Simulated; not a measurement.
# HfSiO4: field gradients as cell or settings change, part 2 of 4

Aim: follow the field gradients at the nuclei of HfSiO4 through further changes. The cell is a COD entry. Planned: ions relaxed at fixed cell; a check of dispersion with method with width; functional r2SCAN at the relaxed positions; a check of hubbard.

DFT, PBE, plane-wave PAW, default files, scalar-relativistic, frozen cores, as far as a step names no other. Earlier steps stand in the parts before.

### 3 A check on settings: hamiltonian.dispersion = d4, scf.occupations.method = gaussian, scf.occupations.width = 0.3

The input, input.yaml:

```yaml
crystal:
  lattice:
    - [-3.28625, 3.28625, 2.9816]
    - [3.28625, -3.28625, 2.9816]
    - [3.28625, 3.28625, -2.9816]
  atoms:
    - { symbol: Hf, position: [0.75, 0.25, 0.5] }
    - { symbol: Hf, position: [0.0, 0.0, 0.0] }
    - { symbol: Si, position: [0.25, 0.75, 0.5] }
    - { symbol: Si, position: [0.5, 0.5, 0.0] }
    - { symbol: O, position: [0.1353, 0.3198, 0.8155] }
    - { symbol: O, position: [0.0698, 0.7543, 0.6845] }
    - { symbol: O, position: [0.5043, 0.3198, 0.1845] }
    - { symbol: O, position: [0.0698, 0.3853, 0.3155] }
    - { symbol: O, position: [0.6147, 0.9302, 0.6845] }
    - { symbol: O, position: [0.6802, 0.8647, 0.1845] }
    - { symbol: O, position: [0.2457, 0.9302, 0.3155] }
    - { symbol: O, position: [0.6802, 0.4957, 0.8155] }
kpoints:
  mp_grid: { grid: [7, 7, 7] }
scf:
  occupations: { method: gaussian, width: 0.3 }
hamiltonian:
  xc: pbe
  pseudopotentials: { kind: paw, frozen_core: stored }
  dispersion: d4
output:
  forces: true
  stress: true
  populations: true
  efg: { quadrupole_moments_barn: { Hf: 3.365, O: -0.02558 } }
```

On the command line:

```bash
> dft run input.yaml --threads 4 --pin off --max-ram 8192MiB --backend cpu --events-out ev --progress --plain --runs-dir out
```

Standard output:

```text
Warning: RAYON_NUM_THREADS=4 ignored (pool sized by the plan → 4); use --threads N
Hf: output.efg is read without spin–orbit coupling, which moves field gradients at and beside such atoms by some per cent and up to a factor of two; PAW files take it under magnetization.noncollinear and magnetization.spin_orbit
Engine: dft, x86_64-unknown-linux-gnu
Pseudopotentials: kind: paw
Pseudopotential: Hf, paw, valence charge 26, recommended cutoff 420 eV (normal), Hf.paw
Pseudopotential: Si, paw, valence charge 4, recommended cutoff 420 eV (normal), Si.paw
Pseudopotential: O, paw, valence charge 6, recommended cutoff 420 eV (normal), O.paw
Functional definition: PBE
  parameter kappa = 0.804
  parameter beta = 0.06672455060314922
  exchange = pbe_x(kappa = kappa, mu = beta*pi^2/3)
  correlation = pbe_c(beta = beta)
Crystal: 12 atoms, lattice volume = 128.798 Å³
Basis set: ecut = 420 eV, 2513 PW (Γ), exchange–correlation on 80×80×80 points (8 copies of the dense FFT grid, shifted against one another)
Bands: 66, of which v1, the nominal top of the filled ones, is band 54 counted from 1 (53 counted from 0)
Symmetry: 16 space group operations
Space group: I41/amd (ITA 141), of the structure as read, at distance tolerance 5.1e-5 Å
k-points: 40 of 343
Non-local potential: Hf, projectors of the file, l = 0: 3, l = 1: 2, l = 2: 2, l = 3: 3
Non-local potential: Si, projectors of the file, l = 0: 2, l = 1: 2, l = 2: 2
Non-local potential: O, projectors of the file, l = 0: 2, l = 1: 2, l = 2: 1
PAW form: soft (Blöchl's): semilocal exchange-correlation on the pseudo side does not see the compensation charge
PAW one-centre angular grid: Hf, 590 points (default); XC on 64 Gauss nodes
PAW one-centre angular grid: Si, 110 points (default); XC on 64 Gauss nodes
PAW one-centre angular grid: O, 110 points (default); XC on 64 Gauss nodes
Initial density: superposition of atomic densities (neutral atoms: chi_scale 0, normalization atom), corrected by the library's trained network
Initial wavefunctions: pseudopotential atomic-orbital guess
Functional: x = pbe(κ = 0.804, μ = 0.2195149727645171), c = pbe(β = 0.06672455060314922)
SCF iter   1: F=—  HF=-37274.044975 eV  |F-HF|=—  |Δ(HF+E_count)|=         —  Δρ=1.99e-3  dr2=3.66e-3  ethr=1.77e-3  ⟨swp⟩=5.5  Hψ=10200  notcnv=0
preconditioner: auto → Resta (q_TF=auto, 2.649 Å⁻¹)  ε∞=4.6  [insulator: Δε(μ)=5.426 eV  Ē_g=17.687 eV  σ=0.300 eV  W_gap=1.00  n_scr=42 (ndim 8)  ℏωp=33.4 eV  f_vac=0.044  D(μ)=0.00/eV (n_scr^D=0)  ε∞_Penn≈4.6]
SCF iter   2: F=—  HF=-37274.046434 eV  |F-HF|=—  |Δ(HF+E_count)|=   1.46e-3  Δρ=1.13e-3  dr2=8.45e-4  ethr=3.39e-6  ⟨swp⟩=2.0  Hψ=5107  notcnv=0
SCF iter   3: F=—  HF=-37274.047169 eV  |F-HF|=—  |Δ(HF+E_count)|=   7.35e-4  Δρ=3.19e-4  dr2=1.46e-4  ethr=7.82e-7  ⟨swp⟩=2.0  Hψ=4369  notcnv=0
SCF iter   4: F=—  HF=-37274.047193 eV  |F-HF|=—  |Δ(HF+E_count)|=   2.39e-5  Δρ=1.28e-4  dr2=2.63e-5  ethr=1.35e-7  ⟨swp⟩=2.0  Hψ=4636  notcnv=0
SCF iter   5: F=—  HF=-37274.047210 eV  |F-HF|=—  |Δ(HF+E_count)|=   1.73e-5  Δρ=6.12e-5  dr2=7.46e-6  ethr=2.44e-8  ⟨swp⟩=2.9  Hψ=5482  notcnv=0
SCF iter   6: F=—  HF=-37274.047211 eV  |F-HF|=—  |Δ(HF+E_count)|=   3.27e-7  Δρ=3.41e-5  dr2=1.32e-6  ethr=6.91e-9  ⟨swp⟩=2.0  Hψ=4629  notcnv=0
SCF iter   7: F=—  HF=-37274.047211 eV  |F-HF|=—  |Δ(HF+E_count)|=   1.72e-7  Δρ=1.23e-5  dr2=1.50e-7  ethr=1.22e-9  ⟨swp⟩=2.0  Hψ=4315  notcnv=0
SCF iter   8: F=-37274.047211 eV  HF=-37274.047211 eV  |F-HF|=3.02e-9  |Δ(HF+E_count)|=   4.42e-8  Δρ=1.77e-6  dr2=3.79e-9  ethr=9.26e-11  ⟨swp⟩=9.7  Hψ=10739  notcnv=0
SCF 1 converged in 8 iterations: F = -37274.047211 eV  dr2 = 3.79e-9
SCF converged after 8 iterations
Free energy (F): -37274.047211 eV
Harris-Foulkes:  -37274.047211 eV  (|F-HF|=3.02e-9)
Internal energy: -37274.047211 eV  (E = F + TS)
E sigma→0 (E₀):  -37274.047211 eV
Fermi energy:    12.792002 eV
--- Per-component energies (eV) ---
  E_band       = -205.022259
  E_kinetic    = 2351.629606
  E_local      = -15936.178866  (includes V_loc(G=0)·N_el)
  E_nonlocal   = -2052.159337
  E_hartree    = 7130.604161
  E_xc         = -1305.816959
  E_vxc        = -1386.179448  (∫ρ·V_xc dr)
  E_paw        = -16148.342218  (= ΣΔE_a)
  E_vpaw       = 2556.641643  (= ΣTr[D̂ρ^β])
  E_aug_tail   = 0.020032  (compensation charges beyond the density's cutoff)
  E_ewald      = -11311.411650
  E_disp       = -2.391981  (pairwise vdW)
  E_smearing   = -0.000000  (= −TS)
  E_closure    = 0.000000  (closes the sum)
  Σ components = -37274.047211   (vs F -37274.047211, Δ=0.00e0)
--- Forces (eV/Å), atoms counted from 1 ---
  atom   1  Hf     0.00000000    -0.00000000    -0.00000000
  atom   2  Hf    -0.00000000     0.00000000     0.00000000
  atom   3  Si    -0.00000000    -0.00000000     0.00000000
  atom   4  Si     0.00000000    -0.00000000    -0.00000000
  atom   5  O     -0.00000000    -0.28225002    -0.20276581
  atom   6  O      0.28225002    -0.00000000    -0.20276581
  atom   7  O     -0.00000000     0.28225002    -0.20276581
  atom   8  O     -0.28225002     0.00000000    -0.20276581
  atom   9  O      0.00000000     0.28225002     0.20276581
  atom  10  O      0.28225002    -0.00000000     0.20276581
  atom  11  O      0.00000000    -0.28225002     0.20276581
  atom  12  O     -0.28225002     0.00000000     0.20276581
  max |Σ_I F_I| component: 1.11e-16 eV/Å
--- Stress (GPa, compression-positive) ---
        4.046526       0.000000       0.000000
        0.000000       4.046526      -0.000000
        0.000000      -0.000000       4.995403
  P = ⅓ Tr σ = 4.3628 GPa (43.628 kbar)
--- PAW observables at the nuclei: V_zz in 10²¹ V/m², potentials from the cell's mean, atoms counted from 1 ---
  atom   1  Hf V_zz =   +12.600947   η = 0.0000   by run symmetry: allowed   C_q = +1025.2803 MHz
            electrostatic potential = -14175.673656 V   contact ρ = none
  atom   2  Hf V_zz =   +12.600947   η = 0.0000   by run symmetry: allowed   C_q = +1025.2803 MHz
            electrostatic potential = -14175.673656 V   contact ρ = none
  atom   3  Si V_zz =    -2.039209   η = 0.0000   by run symmetry: allowed
            electrostatic potential = -1362.678297 V   contact ρ = none
  atom   4  Si V_zz =    -2.039209   η = 0.0000   by run symmetry: allowed
            electrostatic potential = -1362.678297 V   contact ρ = none
  atom   5  O  V_zz =    +4.852646   η = 0.8652   by run symmetry: allowed   C_q = -3.0015 MHz
            electrostatic potential = -626.560783 V   contact ρ = none
  atom   6  O  V_zz =    +4.852646   η = 0.8652   by run symmetry: allowed   C_q = -3.0015 MHz
            electrostatic potential = -626.560783 V   contact ρ = none
  atom   7  O  V_zz =    +4.852646   η = 0.8652   by run symmetry: allowed   C_q = -3.0015 MHz
            electrostatic potential = -626.560783 V   contact ρ = none
  atom   8  O  V_zz =    +4.852646   η = 0.8652   by run symmetry: allowed   C_q = -3.0015 MHz
            electrostatic potential = -626.560783 V   contact ρ = none
  atom   9  O  V_zz =    +4.852646   η = 0.8652   by run symmetry: allowed   C_q = -3.0015 MHz
            electrostatic potential = -626.560783 V   contact ρ = none
  atom  10  O  V_zz =    +4.852646   η = 0.8652   by run symmetry: allowed   C_q = -3.0015 MHz
            electrostatic potential = -626.560783 V   contact ρ = none
  atom  11  O  V_zz =    +4.852646   η = 0.8652   by run symmetry: allowed   C_q = -3.0015 MHz
            electrostatic potential = -626.560783 V   contact ρ = none
  atom  12  O  V_zz =    +4.852646   η = 0.8652   by run symmetry: allowed   C_q = -3.0015 MHz
            electrostatic potential = -626.560783 V   contact ρ = none
--- Band table (eV; the first three rows and the last of 40) ---
  k-point 0: bands = ["-50.2564", "-50.2477", "-19.0875", "-19.0875", "-19.0080", "-18.9952", "-18.9041", "-18.9041", "-9.1238", "-8.0842", "-7.2581", "-7.1390", "-6.6724", "-6.6724", "-6.6036", "-6.6036", "-0.1462", "-0.1421", "-0.1368", "-0.1368", "-0.1222", "-0.1222", "-0.1175", "-0.1159", "-0.1157", "-0.1148", "-0.1061", "-0.1061", "-0.1046", "-0.1046", "2.3930", "4.0098", "4.2807", "4.7505", "4.7505", "5.5377", "5.7748", "5.9791", "6.8028", "6.9902", "6.9902", "7.1748", "7.6385", "7.6385", "8.5089", "8.5089", "9.2777", "9.2777", "9.2946", "9.4012", "9.5203", "9.5203", "9.5375", "10.0833", "15.9281", "16.1983", "16.3382", "16.3812", "16.3812", "17.2513", "17.4534", "17.4946", "17.4946", "18.3147", "19.4350", "19.9668"]
  k-point 1: bands = ["-50.2559", "-50.2481", "-19.0922", "-19.0792", "-19.0086", "-18.9936", "-18.9140", "-18.9004", "-9.0511", "-8.0946", "-7.2289", "-7.1224", "-6.7146", "-6.6979", "-6.6743", "-6.6345", "-0.1479", "-0.1409", "-0.1399", "-0.1346", "-0.1263", "-0.1211", "-0.1201", "-0.1171", "-0.1163", "-0.1157", "-0.1143", "-0.1064", "-0.1035", "-0.1010", "2.5652", "4.1424", "4.4091", "4.7152", "4.7528", "5.7037", "5.8964", "6.1188", "6.3935", "6.6549", "7.2239", "7.3745", "7.4942", "7.5326", "8.5012", "8.5661", "9.1877", "9.1971", "9.2682", "9.3176", "9.3380", "9.4043", "9.5582", "9.9968", "15.8490", "16.0179", "16.3005", "16.3619", "16.6892", "17.3503", "17.3776", "17.4559", "17.6984", "18.6511", "19.6161", "19.9620"]
  k-point 2: bands = ["-50.2547", "-50.2493", "-19.0954", "-19.0555", "-19.0374", "-18.9631", "-18.9413", "-18.8988", "-8.8498", "-8.1505", "-7.1484", "-7.0758", "-6.8288", "-6.8168", "-6.7645", "-6.7186", "-0.1493", "-0.1463", "-0.1380", "-0.1335", "-0.1311", "-0.1309", "-0.1258", "-0.1203", "-0.1175", "-0.1171", "-0.1165", "-0.1043", "-0.1014", "-0.1003", "3.0324", "4.4567", "4.6352", "4.7675", "4.8374", "5.9152", "5.9994", "6.0909", "6.2136", "6.4090", "7.0768", "7.2131", "7.4429", "7.7398", "8.2606", "8.7231", "8.7300", "8.9360", "9.0326", "9.2072", "9.2405", "9.3565", "9.5072", "9.7795", "15.6994", "15.7241", "16.3183", "16.3832", "17.1079", "17.1983", "17.3928", "17.9430", "17.9710", "19.1737", "19.7782", "20.0082"]
  k-point 39: bands = ["-50.2522", "-50.2518", "-19.1008", "-19.0982", "-19.0088", "-18.9963", "-18.8964", "-18.8927", "-8.5634", "-8.5102", "-7.2817", "-7.2804", "-6.7513", "-6.7113", "-6.6109", "-6.5801", "-0.1480", "-0.1412", "-0.1396", "-0.1339", "-0.1284", "-0.1267", "-0.1248", "-0.1210", "-0.1173", "-0.1167", "-0.1120", "-0.1112", "-0.1031", "-0.0982", "3.1832", "3.3005", "4.8361", "4.8829", "5.2369", "5.4350", "6.2696", "6.4005", "6.8964", "7.0366", "7.0400", "7.0515", "8.0973", "8.2614", "8.2919", "8.3026", "8.4998", "8.6129", "8.7396", "8.9118", "8.9727", "9.0507", "9.1445", "9.2371", "16.2884", "16.3192", "16.7775", "16.8238", "16.8843", "16.8862", "17.5020", "17.5596", "18.5336", "18.6050", "19.7187", "19.8675"]
--- Löwdin populations: 12 sites ---
  site symbol       q [e]
     0     Hf     24.4793
     1     Hf     24.4793
     2     Si      2.3293
     3     Si      2.3293
     4      O      6.7199
     5      O      6.7199
     6      O      6.7199
     7      O      6.7199
     8      O      6.7199
     9      O      6.7199
    10      O      6.7199
    11      O      6.7199
  spilling = 0.005771 (of n_electrons = 108.000000)
```

Wall time 4.2 s (4 threads of AMD EPYC 9R14 (Zen 4), shared host); peak memory 0.71 GiB.

The run ends with gap on the mesh 5.45 eV, largest force 0.348 eV/Å, pressure 4.4 GPa.

What changed since step 1 (V_zz in 10²¹ V/m²):

| site | atoms | V_zz, PBE, rigid cores | V_zz, new settings | η, PBE, rigid cores | η, new settings |
| --- | --- | --- | --- | --- | --- |
| Hf | 1, 2 | 12.60 | 12.60 | 0.00 | 0.00 |
| Si | 3, 4 | -2.04 | -2.04 | 0.00 | 0.00 |
| O | 5, 6, 7, … | 4.85 | 4.85 | 0.87 | 0.87 |

The sizes of the gradients above 0.15 moved by less than 0.1 % at any site. An added dispersion term adds to energy, forces and stress but leaves the density alone. These settings are under the usual standard, though here the error is small.

(Part 2 of 4 ends here.)
